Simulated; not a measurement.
Predict the output of the script below (Python API).

Script `gac3_drho.py`:
```python
"""Density of GaC3 less that of its sublattices."""

import warnings

import dft as az
import numpy as np

VECTORS = np.array([
    [3.318948, 0.0, 0.0],
    [0.0, 3.318948, 0.0],
    [0.0, 0.0, 3.318948],
])
SITES = [
    ("Ga", (0.0, 0.0, 0.0)),
    ("C", (0.0, 0.5, 0.5)),
    ("C", (0.5, 0.0, 0.5)),
    ("C", (0.5, 0.5, 0.0)),
]


def crystal_on(cell):
    crystal = az.Crystal(lattice=az.Lattice.of(cell))
    for symbol, position in SITES:
        crystal = crystal.atom(symbol, position)
    return crystal

warnings.simplefilter("ignore", az.DeckWarning)

# one cutoff and one grid for all runs, so that the fields can be subtracted
def solve(crystal):
    return (
        crystal.calculation()
        .functional("pbe")
        .occupations("Methfessel-Paxton", width=0.1)
        .basis(460, grid_basis="typed")
        .kpoints(7, 7, 7)
        .density()
        .run(threads=1)
    )


whole = solve(crystal_on(VECTORS))
difference = whole.density().channels[0].density_e_per_ang3.copy()
binding = whole.report["free_energy_ev"]
for element in ["Ga", "C"]:
    part = az.Crystal(lattice=az.Lattice.of(VECTORS))
    for symbol, position in SITES:
        if symbol == element:
            part = part.atom(symbol, position)
    alone = solve(part)
    difference -= alone.density().channels[0].density_e_per_ang3
    binding -= alone.report["free_energy_ev"]
    print(f"{element} sublattice: {alone.report['n_electrons']:g} electrons, {alone.report['n_iterations']} iterations")

voxel = abs(np.linalg.det(VECTORS)) / difference.size
print(f"energy of the crystal less its unpolarised sublattices: {binding / len(SITES):.4f} eV/atom")
print(f"net charge of the difference {difference.sum() * voxel:.5f} e, charge rearranged {0.5 * np.abs(difference).sum() * voxel:.3f} e")
print(f"extremes {difference.min():.4f} and {difference.max():.4f} e/A^3")
for (symbol, position) in SITES:
    index = tuple(int(round(p * n)) % n for p, n in zip(position, difference.shape))
    print(f"  change of the pseudo-density at the grid point nearest {symbol}: {difference[index]:+.4f} e/A^3")
profile = difference.mean(axis=(0, 1))
print("planar mean along the third vector:", np.round(profile[:: max(len(profile) // 12, 1)], 4))
```

Running `python gac3_drho.py` prints:
```text
Ga sublattice: 13 electrons, 5 iterations
C sublattice: 12 electrons, 5 iterations
energy of the crystal less its unpolarised sublattices: -0.4840 eV/atom
net charge of the difference -0.00000 e, charge rearranged 0.483 e
extremes -0.0834 and 0.7462 e/A^3
  change of the pseudo-density at the grid point nearest Ga: +0.7462 e/A^3
  change of the pseudo-density at the grid point nearest C: +0.0778 e/A^3
  change of the pseudo-density at the grid point nearest C: +0.0778 e/A^3
  change of the pseudo-density at the grid point nearest C: +0.0778 e/A^3
planar mean along the third vector: [ 0.013  -0.0057 -0.0129 -0.0015  0.0083  0.0058 -0.0013  0.0058  0.0083
 -0.0015 -0.0129 -0.0057]
```

What to keep in mind:
- For a metal this k-point mesh is coarse: on a finer one energies can move by several to tens of meV an atom and pressures by half a GPa or more, differences at one mesh by less.
- The fields are valence quantities on the plane-wave grid; their values near the nuclei depend on the potentials.
- The structure comes from a database of computed cells and needn't be a stable or known phase.
- Charge moved counts every rearrangement, bonding and polarisation too, and is no transfer between atoms; the bare sublattices are artificial references. Values near the nuclei depend on the potentials.
- Finished in 2.3 s on 1 thread of Arm Neoverse V1 (shared host), peak memory 0.34 GiB.
